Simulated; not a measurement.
# Mo3Os: one candidate structure, part 2 of 2

Aim: relax Mo3Os from this start, structure reported for this formula (Pm-3n, No. 223), and see where it ends.

DFT PBE, scalar-relativistic, plane waves, PAW. Earlier steps stand in the parts before.

**4. The relaxation**

The input, input.yaml:

```yaml
crystal:
  lattice:
    - [4.9962314145, 0.0, 0.0]
    - [0.0, 4.9962314145, 0.0]
    - [0.0, 0.0, 4.9962314145]
  atoms:
    - { symbol: Mo, position: [0.25, 0.0, 0.5] }
    - { symbol: Mo, position: [0.5, 0.75, 0.0] }
    - { symbol: Mo, position: [0.75, 0.0, 0.5] }
    - { symbol: Mo, position: [0.5, 0.25, 0.0] }
    - { symbol: Mo, position: [0.0, 0.5, 0.75] }
    - { symbol: Mo, position: [0.0, 0.5, 0.25] }
    - { symbol: Os, position: [0.0, 0.0, 0.0] }
    - { symbol: Os, position: [0.5, 0.5, 0.5] }
basis:
  ecutwfc: 420
kpoints:
  mp_grid: { grid: [8, 8, 8] }
hamiltonian:
  xc: pbe
scf:
  occupations: { method: gaussian, width: 0.1 }
output:
  forces: true
  stress: true
  eigenvalues: true
relax:
  adjacent_minimum: "off"
  f_tol: 0.01
  max_steps: 80
  cell: { stress_tol: 0.05 }
```

The run is started by

```
$ dft run input.yaml --threads 1 --pin off --max-ram 2560MiB --backend cpu --events-out ev --progress --plain --runs-dir out
```

Standard output:

```text
Warning: RAYON_NUM_THREADS=1 ignored (pool sized by the plan → 1); use --threads N
Engine: dft, x86_64-unknown-linux-gnu
Pseudopotentials: kind: paw
Pseudopotential: Mo, paw, valence charge 14, recommended cutoff 420 eV (normal), Mo.paw
Pseudopotential: Os, paw, valence charge 16, recommended cutoff 420 eV (normal), Os.paw
Functional definition: PBE
  parameter kappa = 0.804
  parameter beta = 0.06672455060314922
  exchange = pbe_x(kappa = kappa, mu = beta*pi^2/3)
  correlation = pbe_c(beta = beta)
Crystal: 8 atoms, lattice volume = 124.718 Å³
Basis set: ecut = 420 eV, 2469 PW (Γ), exchange–correlation on 72×72×72 points (8 copies of the dense FFT grid, shifted against one another)
Bands: 70, of which v1, the nominal top of the filled ones, is band 58 counted from 1 (57 counted from 0)
Symmetry: 48 space group operations
Space group: Pm-3n (ITA 223), of the structure as read, at distance tolerance 5.0e-5 Å
k-points: 35 of 512
Non-local potential: Mo, projectors of the file, l = 0: 3, l = 1: 2, l = 2: 2, l = 3: 1
Non-local potential: Os, projectors of the file, l = 0: 3, l = 1: 2, l = 2: 2, l = 3: 1
PAW form: soft (Blöchl's): semilocal exchange-correlation on the pseudo side does not see the compensation charge
PAW one-centre angular grid: Mo, 590 points (default); XC on 64 Gauss nodes
PAW one-centre angular grid: Os, 590 points (default); XC on 64 Gauss nodes
Initial density: superposition of atomic densities (neutral atoms: chi_scale 0, normalization atom), corrected by the library's trained network
Initial wavefunctions: pseudopotential atomic-orbital guess
Functional: x = pbe(κ = 0.804, μ = 0.2195149727645171), c = pbe(β = 0.06672455060314922)
SCF iter   1: F=—  HF=-52505.195223 eV  |F-HF|=—  |Δ(HF+E_count)|=         —  Δρ=4.36e-3  dr2=2.74e-2  ethr=1.77e-3  ⟨swp⟩=4.8  Hψ=7710  notcnv=0
preconditioner: auto → Kerker (q_TF=auto, 2.696 Å⁻¹)  [metal: Δε(μ)=0.050 eV  Ē_g=4.564 eV  σ=0.100 eV  W_gap=0.27  n_scr=32 (ndim 8)  ℏωp=24.0 eV  f_vac=0.000  D(μ)=7.65/eV (n_scr^D=80)]
SCF iter   2: F=—  HF=-52505.195322 eV  |F-HF|=—  |Δ(HF+E_count)|=   9.91e-5  Δρ=2.35e-3  dr2=7.85e-3  ethr=2.36e-5  ⟨swp⟩=1.7  Hψ=2997  notcnv=0
SCF iter   3: F=—  HF=-52505.194617 eV  |F-HF|=—  |Δ(HF+E_count)|=   7.06e-4  Δρ=2.85e-4  dr2=5.66e-5  ethr=6.77e-6  ⟨swp⟩=2.1  Hψ=3073  notcnv=0
SCF iter   4: F=—  HF=-52505.194584 eV  |F-HF|=—  |Δ(HF+E_count)|=   3.25e-5  Δρ=4.26e-5  dr2=2.36e-6  ethr=4.88e-8  ⟨swp⟩=2.1  Hψ=3819  notcnv=0
SCF iter   5: F=—  HF=-52505.194584 eV  |F-HF|=—  |Δ(HF+E_count)|=   2.28e-7  Δρ=1.14e-5  dr2=1.25e-7  ethr=2.04e-9  ⟨swp⟩=2.0  Hψ=3286  notcnv=0
SCF iter   6: F=-52505.194584 eV  HF=-52505.194584 eV  |F-HF|=3.30e-9  |Δ(HF+E_count)|=   1.69e-8  Δρ=2.23e-6  dr2=6.69e-9  ethr=8.62e-11  ⟨swp⟩=6.8  Hψ=7681  notcnv=0
SCF 1 converged in 6 iterations: F = -52505.194584 eV  dr2 = 6.69e-9
relax step   1: F+E_penalty+E_count = -52505.19458381 eV  Δ(F+E_penalty+E_count) = +0.000e0 eV  max|allowed force component| = 5.529e-18 eV/Å  Δτ_max = 0.0000 Å  P = -1.104 GPa  Ω = 124.718 Å³  (6 SCF iters, dr2 threshold 1.00e-7 eV, accepted)
Crystal: 8 atoms, lattice volume = 123.125 Å³
Initial density: handed on by an earlier stage of this run
Initial wavefunctions: those handed on with the density
iter 1 solved again at ethr=5.11e-7 eV; its pass at ethr=3.10e-3 eV (dr2=5.92e-4 eV) is discarded
SCF iter   1: F=—  HF=-52505.187836 eV  |F-HF|=—  |Δ(HF+E_count)|=         —  Δρ=7.63e-4  dr2=5.94e-4  ethr=5.11e-7  ⟨swp⟩=2.1  Hψ=12348  notcnv=0
preconditioner: auto → Kerker (q_TF=auto, 2.701 Å⁻¹)  [metal: Δε(μ)=0.031 eV  Ē_g=4.640 eV  σ=0.100 eV  W_gap=0.18  n_scr=32 (ndim 8)  ℏωp=24.1 eV  f_vac=0.000  D(μ)=7.31/eV (n_scr^D=80)]
SCF iter   2: F=—  HF=-52505.187840 eV  |F-HF|=—  |Δ(HF+E_count)|=   3.61e-6  Δρ=4.62e-4  dr2=1.93e-4  ethr=5.11e-7  ⟨swp⟩=1.0  Hψ=2450  notcnv=0
SCF iter   3: F=—  HF=-52505.187858 eV  |F-HF|=—  |Δ(HF+E_count)|=   1.81e-5  Δρ=4.55e-5  dr2=2.66e-6  ethr=1.67e-7  ⟨swp⟩=1.2  Hψ=2474  notcnv=0
iter 4 did not close the SCF: its close was put off for the readings that it lacked (scf_convergence_deferred on its scf_iter line)
SCF iter   4: F=-52505.187857 eV  HF=-52505.187858 eV  |F-HF|=1.99e-7  |Δ(HF+E_count)|=   5.17e-7  Δρ=1.25e-5  dr2=2.76e-7  ethr=2.30e-9  ⟨swp⟩=1.6  Hψ=2501  notcnv=0
iter 5 did not close the SCF: its close was put off for the readings that it lacked (scf_convergence_deferred on its scf_iter line)
SCF iter   5: F=-52505.187858 eV  HF=-52505.187858 eV  |F-HF|=9.78e-9  |Δ(HF+E_count)|=   2.87e-8  Δρ=2.76e-6  dr2=1.31e-8  ethr=2.38e-10  ⟨swp⟩=2.0  Hψ=3361  notcnv=0
SCF iter   6: F=-52505.187858 eV  HF=-52505.187858 eV  |F-HF|=1.60e-10  |Δ(HF+E_count)|=   3.03e-9  Δρ=5.92e-7  dr2=3.38e-10  ethr=1.13e-11  ⟨swp⟩=1.1  Hψ=6872  notcnv=0
SCF 2 converged in 6 iterations: F = -52505.187858 eV  dr2 = 3.38e-10
relax step   2: F+E_penalty+E_count = -52505.18785754 eV  Δ(F+E_penalty+E_count) = +6.726e-3 eV  max|allowed force component| = 4.893e-17 eV/Å  Δτ_max = 0.0000 Å  P = +2.611 GPa  Ω = 123.125 Å³  energy of the carried Pulay correction = +5.476e-4 eV  (6 SCF iters, dr2 threshold 8.00e-7 eV, rejected (line search))
Crystal: 8 atoms, lattice volume = 124.240 Å³
iter 1 solved again at ethr=3.43e-7 eV; its pass at ethr=3.10e-3 eV (dr2=3.97e-4 eV) is discarded
SCF iter   1: F=—  HF=-52505.196430 eV  |F-HF|=—  |Δ(HF+E_count)|=         —  Δρ=5.36e-4  dr2=2.99e-4  ethr=3.43e-7  ⟨swp⟩=3.0  Hψ=12309  notcnv=0
preconditioner: auto → Kerker (q_TF=auto, 2.697 Å⁻¹)  [metal: Δε(μ)=0.036 eV  Ē_g=4.588 eV  σ=0.100 eV  W_gap=0.20  n_scr=32 (ndim 8)  ℏωp=24.0 eV  f_vac=0.000  D(μ)=7.53/eV (n_scr^D=80)]
SCF iter   2: F=—  HF=-52505.196453 eV  |F-HF|=—  |Δ(HF+E_count)|=   2.29e-5  Δρ=3.25e-4  dr2=1.00e-4  ethr=2.58e-7  ⟨swp⟩=1.0  Hψ=2450  notcnv=0
SCF iter   3: F=—  HF=-52505.196458 eV  |F-HF|=—  |Δ(HF+E_count)|=   4.85e-6  Δρ=2.92e-5  dr2=8.45e-7  ethr=8.64e-8  ⟨swp⟩=1.5  Hψ=2526  notcnv=0
SCF iter   4: F=—  HF=-52505.196424 eV  |F-HF|=—  |Δ(HF+E_count)|=   3.36e-5  Δρ=5.78e-6  dr2=3.35e-8  ethr=7.29e-10  ⟨swp⟩=2.9  Hψ=4685  notcnv=0
SCF iter   5: F=—  HF=-52505.196424 eV  |F-HF|=—  |Δ(HF+E_count)|=   1.99e-9  Δρ=9.75e-7  dr2=1.16e-9  ethr=2.89e-11  ⟨swp⟩=3.0  Hψ=4818  notcnv=0
SCF iter   6: F=-52505.196424 eV  HF=-52505.196424 eV  |F-HF|=2.91e-11  |Δ(HF+E_count)|=  2.47e-10  Δρ=2.71e-7  dr2=7.88e-11  ethr=1.00e-12  ⟨swp⟩=4.2  Hψ=8291  notcnv=0
SCF 3 converged in 6 iterations: F = -52505.196424 eV  dr2 = 7.88e-11
relax step   3: F+E_penalty+E_count = -52505.19642406 eV  Δ(F+E_penalty+E_count) = -1.840e-3 eV  max|allowed force component| = 1.727e-17 eV/Å  Δτ_max = 0.0000 Å  P = -0.017 GPa  Ω = 124.240 Å³  energy of the carried Pulay correction = +1.635e-4 eV  (6 SCF iters, accepted)
Initial wavefunctions: pseudopotential atomic-orbital guess (no wavefunctions were taken with the density)
iter 1 solved again at ethr=3.53e-8 eV; its pass at ethr=3.10e-3 eV (dr2=4.10e-5 eV) is discarded
SCF iter   1: F=—  HF=-52505.196290 eV  |F-HF|=—  |Δ(HF+E_count)|=         —  Δρ=1.01e-5  dr2=1.83e-8  ethr=3.53e-8  ⟨swp⟩=3.5  Hψ=14160  notcnv=0
preconditioner: auto → Kerker (q_TF=auto, 2.697 Å⁻¹)  [metal: Δε(μ)=0.036 eV  Ē_g=4.589 eV  σ=0.100 eV  W_gap=0.20  n_scr=32 (ndim 8)  ℏωp=24.0 eV  f_vac=0.000  D(μ)=7.53/eV (n_scr^D=80)]
SCF iter   2: F=—  HF=-52505.196254 eV  |F-HF|=—  |Δ(HF+E_count)|=   3.64e-5  Δρ=5.44e-6  dr2=5.50e-9  ethr=1.58e-11  ⟨swp⟩=2.6  Hψ=4663  notcnv=0
SCF iter   3: F=—  HF=-52505.196254 eV  |F-HF|=—  |Δ(HF+E_count)|=   1.41e-9  Δρ=4.88e-7  dr2=1.71e-10  ethr=4.74e-12  ⟨swp⟩=2.9  Hψ=4457  notcnv=0
iter 4 did not close the SCF: its close was put off for the readings that it lacked (scf_convergence_deferred on its scf_iter line)
SCF iter   4: F=-52505.196254 eV  HF=-52505.196254 eV  |F-HF|=1.46e-11  |Δ(HF+E_count)|=  4.37e-11  Δρ=2.17e-7  dr2=2.66e-11  ethr=1.00e-12  ⟨swp⟩=1.0  Hψ=2450  notcnv=0
iter 5 did not close the SCF: its close was put off for the readings that it lacked (scf_convergence_deferred on its scf_iter line)
SCF iter   5: F=-52505.196254 eV  HF=-52505.196254 eV  |F-HF|=1.46e-11  |Δ(HF+E_count)|=  1.46e-11  Δρ=2.40e-8  dr2=4.49e-13  ethr=1.00e-12  ⟨swp⟩=1.0  Hψ=2450  notcnv=0
iter 6 did not close the SCF: its close was put off for the readings that it lacked (scf_convergence_deferred on its scf_iter line)
SCF iter   6: F=-52505.196254 eV  HF=-52505.196254 eV  |F-HF|=1.46e-11  |Δ(HF+E_count)|=    0.00e0  Δρ=6.17e-9  dr2=2.89e-14  ethr=1.00e-12  ⟨swp⟩=1.0  Hψ=2450  notcnv=0
iter 7 did not close the SCF: its close was put off for the readings that it lacked (scf_convergence_deferred on its scf_iter line)
SCF iter   7: F=-52505.196254 eV  HF=-52505.196254 eV  |F-HF|=0.00e0  |Δ(HF+E_count)|=    0.00e0  Δρ=2.11e-9  dr2=3.36e-15  ethr=1.00e-12  ⟨swp⟩=1.0  Hψ=2450  notcnv=0
SCF iter   8: F=-52505.196254 eV  HF=-52505.196254 eV  |F-HF|=7.28e-12  |Δ(HF+E_count)|=  7.28e-12  Δρ=3.46e-10  dr2=8.22e-17  ethr=1.00e-12  ⟨swp⟩=1.0  Hψ=5040  notcnv=0
SCF 4 converged in 8 iterations: F = -52505.196254 eV  dr2 = 8.22e-17
relax step   4: F+E_penalty+E_count = -52505.19625383 eV  Δ(F+E_penalty+E_count) = +1.702e-4 eV  max|allowed force component| = 3.625e-17 eV/Å  Δτ_max = 0.0000 Å  P = -0.016 GPa  Ω = 124.240 Å³  stress off target by 1.58e-2 GPa  SCF on the basis re-selected at this cell (its energy is not comparable with the rows above)  (8 SCF iters)
basis re-selected at this cell: Δ(F+E_penalty+E_count) = +1.702e-4 eV, ΔP = +0.001 GPa vs the last step (what re-selecting the basis moved, of the pressure what is left beyond the Pulay correction that the steps carried, after the strain that the cell walked since its last selection, with what the two solves' SCF thresholds leave and, on support functions, any second-order correction that the steps lacked; it is no measure of the basis error at this ecutwfc). This SCF's stress stands 1.58e-2 GPa from its target on what of the cell is left free (relax.cell.stress_tol is 5.00e-2 GPa) and its largest allowed force component is 3.62e-17 eV/Å (relax.f_tol is 1.00e-2 eV/Å): within both
SCF converged after 8 iterations
Free energy (F): -52505.196254 eV
Harris-Foulkes:  -52505.196254 eV  (|F-HF|=7.28e-12)
Internal energy: -52505.158593 eV  (E = F + TS)
E sigma→0 (E₀):  -52505.177423 eV
Entropy (-TS):   -0.037661 eV (-4.708 meV/atom)
Fermi energy:    21.636200 eV
--- Per-component energies (eV) ---
  E_band       = -543.405506
  E_kinetic    = 3764.949533
  E_local      = -6552.621954  (includes V_loc(G=0)·N_el)
  E_nonlocal   = 851.887004
  E_hartree    = 2307.690774
  E_xc         = -1633.821445
  E_vxc        = -1941.485213  (∫ρ·V_xc dr)
  E_paw        = -37230.390252  (= ΣΔE_a)
  E_vpaw       = -1281.516513  (= ΣTr[D̂ρ^β])
  E_aug_tail   = 0.000088  (compensation charges beyond the density's cutoff)
  E_ewald      = -14012.852343
  E_smearing   = -0.037661  (= −TS)
  E_closure    = 0.000000  (closes the sum)
  Σ components = -52505.196254   (vs F -52505.196254, Δ=0.00e0)
--- Forces (eV/Å), atoms counted from 1 ---
  atom   1  Mo    -0.00000000    -0.00000000    -0.00000000
  atom   2  Mo    -0.00000000    -0.00000000    -0.00000000
  atom   3  Mo     0.00000000     0.00000000     0.00000000
  atom   4  Mo     0.00000000     0.00000000     0.00000000
  atom   5  Mo     0.00000000     0.00000000    -0.00000000
  atom   6  Mo    -0.00000000    -0.00000000     0.00000000
  atom   7  Os     0.00000000     0.00000000     0.00000000
  atom   8  Os     0.00000000     0.00000000     0.00000000
  max |Σ_I F_I| component: 1.01e-17 eV/Å
--- Stress (GPa, compression-positive) ---
       -0.015793       0.000000       0.000000
        0.000000      -0.015793       0.000000
        0.000000       0.000000      -0.015793
  P = ⅓ Tr σ = -0.0158 GPa (-0.158 kbar)
--- Band table (eV; the first three rows and the last of 35) ---
  k-point 0: bands = ["-64.5370", "-64.5369", "-39.6422", "-39.5547", "-39.5547", "-39.2895", "-39.2895", "-39.2895", "-23.9694", "-23.9694", "-23.9694", "-23.9656", "-23.9656", "-23.9656", "-14.6027", "-14.6027", "-14.4307", "-13.8428", "-13.8428", "-13.8428", "-13.4633", "-13.4633", "-13.4633", "-13.4290", "-13.4290", "-13.4290", "-13.3368", "-13.3368", "-13.3368", "-12.5753", "-12.5753", "-12.5753", "13.6094", "16.3661", "16.3661", "16.4396", "17.2889", "17.2889", "17.2889", "17.6917", "17.6917", "17.6917", "17.8542", "18.5803", "18.5803", "18.5803", "18.7437", "18.7437", "18.8199", "19.5026", "19.5026", "19.5825", "19.5825", "19.5825", "20.2102", "20.2102", "20.2102", "22.1346", "22.1346", "22.1346", "22.1629", "22.1629", "22.6889", "22.6889", "22.6889", "23.7672", "23.7672", "24.6082", "24.6082", "24.6082"]
  k-point 1: bands = ["-64.5370", "-64.5369", "-39.6366", "-39.5573", "-39.5472", "-39.3007", "-39.2895", "-39.2895", "-23.9694", "-23.9694", "-23.9685", "-23.9659", "-23.9659", "-23.9650", "-14.5991", "-14.5664", "-14.4053", "-13.8415", "-13.8415", "-13.8261", "-13.4829", "-13.4829", "-13.4585", "-13.4462", "-13.4046", "-13.4046", "-13.3419", "-13.3419", "-13.3417", "-12.6573", "-12.5756", "-12.5756", "13.7444", "16.1749", "16.3846", "16.5007", "17.2544", "17.2544", "17.5740", "17.7060", "17.7083", "17.7083", "17.8074", "18.1621", "18.6358", "18.6626", "18.6626", "18.7942", "19.1143", "19.3174", "19.3174", "19.4736", "19.5943", "19.8522", "20.1023", "20.4658", "20.4658", "21.6648", "22.0870", "22.0870", "22.1206", "22.1865", "22.7890", "22.7890", "23.2823", "23.6348", "23.6549", "24.6081", "24.6081", "24.7192"]
  k-point 2: bands = ["-64.5370", "-64.5369", "-39.6229", "-39.5647", "-39.5237", "-39.3325", "-39.2894", "-39.2894", "-23.9694", "-23.9694", "-23.9665", "-23.9665", "-23.9662", "-23.9636", "-14.5893", "-14.5358", "-14.2553", "-13.8386", "-13.8386", "-13.7804", "-13.5031", "-13.5031", "-13.4942", "-13.4449", "-13.3740", "-13.3740", "-13.3555", "-13.3527", "-13.3527", "-12.8870", "-12.5762", "-12.5762", "14.1281", "15.8887", "16.3287", "16.7708", "17.1631", "17.1631", "17.3624", "17.7470", "17.7470", "17.7502", "17.7785", "18.2400", "18.3548", "18.7676", "18.7676", "19.0625", "19.1601", "19.1601", "19.2733", "19.4337", "19.8740", "19.9664", "20.3759", "20.6809", "20.6809", "21.1151", "21.8954", "21.8954", "22.0650", "22.2692", "23.0549", "23.0549", "23.3781", "23.3812", "23.9822", "24.5986", "24.5986", "24.7846"]
  k-point 34: bands = ["-64.5369", "-64.5369", "-39.4393", "-39.4393", "-39.4393", "-39.4393", "-39.4393", "-39.4393", "-23.9638", "-23.9638", "-23.9638", "-23.9638", "-23.9638", "-23.9638", "-13.7812", "-13.7812", "-13.6857", "-13.6857", "-13.6857", "-13.6857", "-13.6857", "-13.6857", "-13.4341", "-13.4341", "-13.4341", "-13.4341", "-13.4341", "-13.4341", "-13.4047", "-13.4047", "-13.4047", "-13.4047", "16.8287", "16.8287", "16.8287", "16.8287", "16.8287", "16.8287", "16.8497", "16.8497", "17.6546", "17.6546", "17.6546", "17.6546", "19.0434", "19.0434", "19.0434", "19.0434", "19.0434", "19.0434", "20.3135", "20.3135", "20.3135", "20.3135", "20.3135", "20.3135", "22.1722", "22.1722", "22.1722", "22.1722", "22.1722", "22.1722", "23.6642", "23.6642", "23.6642", "23.6642", "23.6642", "23.6642", "23.8196", "23.8196"]
--- Relaxed structure (3 steps of the walk, 2 accepted, 1 SCFs on fresh bases) ---
  F+E_penalty+E_count = -52505.19625383 eV   max|allowed force component| = 3.625e-17 eV/Å   (the final SCF, on the basis selected at the relaxed cell)
  cell:  # Å, volume = 124.2399 Å³
    - [4.989844869119874, 6.419766481290785e-35, 1.6049416203226962e-35]
    - [6.419766481290785e-35, 4.989844869119874, -1.6049416203226962e-35]
    - [1.6049416203226962e-35, -1.6049416203226962e-35, 4.989844869119874]
  atoms:
    - { symbol: Mo, position: [0.25, -3.364449686612632e-36, 0.5] }
    - { symbol: Mo, position: [0.5, 0.75, 2.0076902558807313e-37] }
    - { symbol: Mo, position: [0.75, 3.06015913220571e-36, 0.5] }
    - { symbol: Mo, position: [0.5, 0.25, 2.0076902558807313e-37] }
    - { symbol: Mo, position: [-5.8850420625503926e-36, 0.5, 0.75] }
    - { symbol: Mo, position: [-4.630235652624937e-36, 0.5, 0.25] }
    - { symbol: Os, position: [1.4430273714142754e-36, -5.176076440942513e-38, 3.011535383821097e-37] }
    - { symbol: Os, position: [0.5, 0.5, 0.5] }
```

Wall time 65 s (1 thread of Intel Xeon Platinum 8375C at 2.90GHz (Ice Lake), shared host); peak memory 0.6 GiB.

The steps of the relaxation:

| step | energy from step 1 (eV/cell) | largest force component (eV/Å) | pressure (GPa) | volume (Å³) |
| --- | --- | --- | --- | --- |
| 1 | 0.0000 | 0.0000 | -1.10 | 124.72 |
| 2 | 0.0067 | 0.0000 | 2.61 | 123.12 |
| 3 | -0.0018 | 0.0000 | -0.02 | 124.24 |
| 4 | -0.0017 | 0.0000 | -0.02 | 124.24 |

Step 1 is the start. Step 4 repeats the geometry before it on a plane-wave basis chosen anew for that cell, so its energy need not be comparable with the rows above. Step 2 was tried and not accepted.

|  | before | after | change |
| --- | --- | --- | --- |
| a (Å) | 4.996 | 4.990 | -0.1 % |
| b (Å) | 4.996 | 4.990 | -0.1 % |
| c (Å) | 4.996 | 4.990 | -0.1 % |
| volume (Å³/atom) | 15.59 | 15.53 | -0.4 % |
| shortest distance (Å) | 2.498 | 2.495 | -0.1 % |
| space group (0.01 Å) | Pm-3n | Pm-3n | same |

The run keeps the 48 symmetry operations of the start, so it could not have lowered the symmetry.

**5. Variant: mp_grid.shift [0.5, 0.5, 0.5], dispersion d3bj**

Changes to input.yaml since step 4:

```diff
@@ -2,5 +2,5 @@
   lattice:
-    - [4.9962314145, 0.0, 0.0]
-    - [0.0, 4.9962314145, 0.0]
-    - [0.0, 0.0, 4.9962314145]
+    - [4.9898448691, 0.0, 0.0]
+    - [0.0, 4.9898448691, 0.0]
+    - [0.0, 0.0, 4.9898448691]
   atoms:
@@ -17,5 +17,6 @@
 kpoints:
-  mp_grid: { grid: [8, 8, 8] }
+  mp_grid: { grid: [8, 8, 8], shift: [0.5, 0.5, 0.5] }
 hamiltonian:
   xc: pbe
+  dispersion: d3bj
 scf:
@@ -24,8 +25,3 @@
   forces: true
+  eigenvalues: true
   stress: true
-  eigenvalues: true
-relax:
-  adjacent_minimum: "off"
-  f_tol: 0.01
-  max_steps: 80
-  cell: { stress_tol: 0.05 }
```

The run is started by

```
$ dft run input.yaml --threads 1 --pin off --max-ram 2560MiB --backend cpu --events-out ev --progress --plain --runs-dir out
```

Standard output, cut to the lines that bear on the results:

```text
Warning: RAYON_NUM_THREADS=1 ignored (pool sized by the plan → 1); use --threads N
[...]
Pseudopotentials: kind: paw
Pseudopotential: Mo, paw, valence charge 14, recommended cutoff 420 eV (normal), Mo.paw
Pseudopotential: Os, paw, valence charge 16, recommended cutoff 420 eV (normal), Os.paw
Functional definition: PBE
[...]
Crystal: 8 atoms, lattice volume = 124.240 Å³
Basis set: ecut = 420 eV, 2469 PW (Γ), exchange–correlation on 72×72×72 points (8 copies of the dense FFT grid, shifted against one another)
Bands: 70, of which v1, the nominal top of the filled ones, is band 58 counted from 1 (57 counted from 0)
Symmetry: 48 space group operations
Space group: Pm-3n (ITA 223), of the structure as read, at distance tolerance 5.0e-5 Å
k-points: 20 of 512
[...]
SCF iter   1: F=—  HF=-52510.694058 eV  |F-HF|=—  |Δ(HF+E_count)|=         —  Δρ=5.05e-3  dr2=3.96e-2  ethr=1.77e-3  ⟨swp⟩=4.7  Hψ=4403  notcnv=0
[...]
SCF converged after 6 iterations
Free energy (F): -52510.690969 eV
[...]
E sigma→0 (E₀):  -52510.670369 eV
Entropy (-TS):   -0.041198 eV (-5.150 meV/atom)
Fermi energy:    21.640769 eV
[...]
--- Forces (eV/Å), atoms counted from 1 ---
  atom   1  Mo    -0.00000000     0.00000000     0.00000000
  atom   2  Mo     0.00000000    -0.00000000     0.00000000
  atom   3  Mo     0.00000000     0.00000000    -0.00000000
  atom   4  Mo    -0.00000000    -0.00000000     0.00000000
  atom   5  Mo    -0.00000000    -0.00000000     0.00000000
  atom   6  Mo    -0.00000000    -0.00000000     0.00000000
  atom   7  Os     0.00000000    -0.00000000    -0.00000000
  atom   8  Os     0.00000000     0.00000000     0.00000000
[...]
--- Stress (GPa, compression-positive) ---
       -7.247385       0.000000       0.000000
        0.000000      -7.247385       0.000000
        0.000000       0.000000      -7.247385
  P = ⅓ Tr σ = -7.2474 GPa (-72.474 kbar)
--- Band table (eV; the first three rows and the last of 20) ---
[...]
```

Run time: 7.8 s. Hardware: 1 thread of Intel Xeon Platinum 8375C at 2.90GHz (Ice Lake), shared host; peak memory 0.51 GiB.

| run | ending | energy change | pressure (GPa) | gap (eV) | force (eV/Å) | cycles | time |
| --- | --- | --- | --- | --- | --- | --- | --- |
| step 4 | converged | 0 | 0.0 | 0.00 | 0.00 | - | 65 s |
| variant | converged | -686.8 meV/atom (offset of the dispersion model) | -7.2 | 0.00 | 0.00 | 6 | 7.8 s |

Changing the k-point mesh and dispersion term moves the energy by -686.8 meV/atom, and the pressure goes from 0.0 to -7.2 GPa.

**6. Results**

The summary covers parts 1 to 2. Changes of volume or cell count from the first structure of part 1.

Formation energies count from the elements, computed with the same settings in runs not shown here.

```
                          quantity                                                                      value
                              cell  a = 4.990 Å, b = 4.990 Å, c = 4.990 Å, α = 90.00°, β = 90.00°, γ = 90.00°
                       space group                                                            Pm-3n (No. 223)
                            volume                                                              15.53 Å³/atom
                   gap on the mesh                                                               none (metal)
formation energy from the elements                                                             +0.007 eV/atom
```

What this shows: The space group stayed Pm-3n, and from the first guess the volume went from 15.33 to 15.53 Å³/atom. Its formation energy is near zero. Spin-orbit coupling is left out for Os.
